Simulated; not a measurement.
Program: an electronic-structure code.

Input:

```yaml
crystal:
  lattice:
    - [5.7964, 0.0, 0.0]
    - [0.0, 5.6628, 0.0]
    - [0.0, 0.0, 15.183191]
  atoms:
    - { symbol: W, position: [0.0, 0.0, 0.0658623] }
    - { symbol: C, position: [-0.00016103, 0.25000091, 0.16563555] }
    - { symbol: W, position: [0.25517485, -0.0008776, 0.2278024] }
    - { symbol: C, position: [-0.00013942, 0.24999831, 0.27383107] }
    - { symbol: W, position: [0.0, 0.5, 0.0658623] }
    - { symbol: C, position: [-5.813e-05, 0.75000241, 0.17067103] }
    - { symbol: W, position: [0.25520008, 0.50088092, 0.22780794] }
    - { symbol: C, position: [0.37273084, 0.74997344, 0.33007921] }
    - { symbol: W, position: [0.5, 0.0, 0.0658623] }
    - { symbol: C, position: [0.49989078, 0.24999893, 0.16682713] }
    - { symbol: W, position: [0.74457693, -0.00089774, 0.22778844] }
    - { symbol: C, position: [0.49987216, 0.24999601, 0.27334383] }
    - { symbol: W, position: [0.5, 0.5, 0.0658623] }
    - { symbol: C, position: [0.49992973, 0.75000008, 0.16421446] }
    - { symbol: W, position: [0.74460354, 0.50090581, 0.22778758] }
    - { symbol: C, position: [0.62752195, 0.74999719, 0.33013774] }
    - { symbol: H, position: [0.28638902, 0.74999066, 0.3945333] }
    - { symbol: H, position: [0.71381815, 0.75001623, 0.39458773] }
basis:
  ecutwfc: 420.0
kpoints:
  mp_grid: { grid: [4, 4, 1] }
hamiltonian:
  xc: pbe
  dispersion: d3bj
  pseudopotentials: { kind: paw, paw: { folder: soft_1 } }
scf:
  occupations: { method: fermi_dirac, width: 0.1 }
  lower_state_search: "off"
  max_iter: 70
neb:
  images: 5
  f_tol: 0.05
  initial_path: idpp
  max_iterations: 8
  optimiser: bfgs
  constraints: [{ sites: [0, 4, 8, 12] }]
  final_atoms:
    - { symbol: W, position: [0.0, 0.0, 0.06586231] }
    - { symbol: C, position: [0.00259394, 0.24988718, 0.1651048] }
    - { symbol: W, position: [0.24994309, -0.00056586, 0.22612153] }
    - { symbol: C, position: [0.50166686, 0.25016856, 0.27038429] }
    - { symbol: W, position: [0.0, 0.5, 0.06586231] }
    - { symbol: C, position: [0.00094575, 0.74996901, 0.16646166] }
    - { symbol: W, position: [0.24994395, 0.50066519, 0.22611014] }
    - { symbol: C, position: [0.2499352, 0.75005842, 0.33152346] }
    - { symbol: W, position: [0.5, 0.0, 0.06586231] }
    - { symbol: C, position: [0.49742416, 0.24988872, 0.16504987] }
    - { symbol: W, position: [0.75007276, -0.00654895, 0.23867583] }
    - { symbol: C, position: [0.99840075, 0.25016931, 0.2705629] }
    - { symbol: W, position: [0.5, 0.5, 0.06586231] }
    - { symbol: C, position: [0.49898497, 0.74996239, 0.16649411] }
    - { symbol: W, position: [0.75008567, 0.50770846, 0.23892647] }
    - { symbol: C, position: [0.74989308, 0.75044993, 0.32840858] }
    - { symbol: H, position: [0.4084401, 0.75003604, 0.37132841] }
    - { symbol: H, position: [0.09201385, 0.74992356, 0.37158803] }
  order_check: true
```

Launched with:

```bash
$ dft run input.yaml --threads 4 --pin off --max-ram 10240MiB --backend cpu --events-out ev --progress --plain --runs-dir out
```

Q: Does this input run?

A: The program refused the input.

```
Error: YAML parse error: error: line 42 column 14: unknown variant `bfgs`, expected one of quadratic_models, fire, lbfgs
  --> <input>:42:14
   |
40 |   initial_path: idpp
41 |   max_iterations: 8
42 |   optimiser: bfgs
   |              ^ unknown variant `bfgs`, expected one of quadratic_models, fire, lbfgs
43 |   constraints: [{ sites: [0, 4, 8, 12] }]
44 |   final_atoms:
```

Timing: the PBE-D3(BJ) path search behind this (18 atoms in its input) lasted 0.04 s of wall time on 4 threads of AMD EPYC 7B13 (Zen 3). The host was shared with other jobs. The program was a development build.
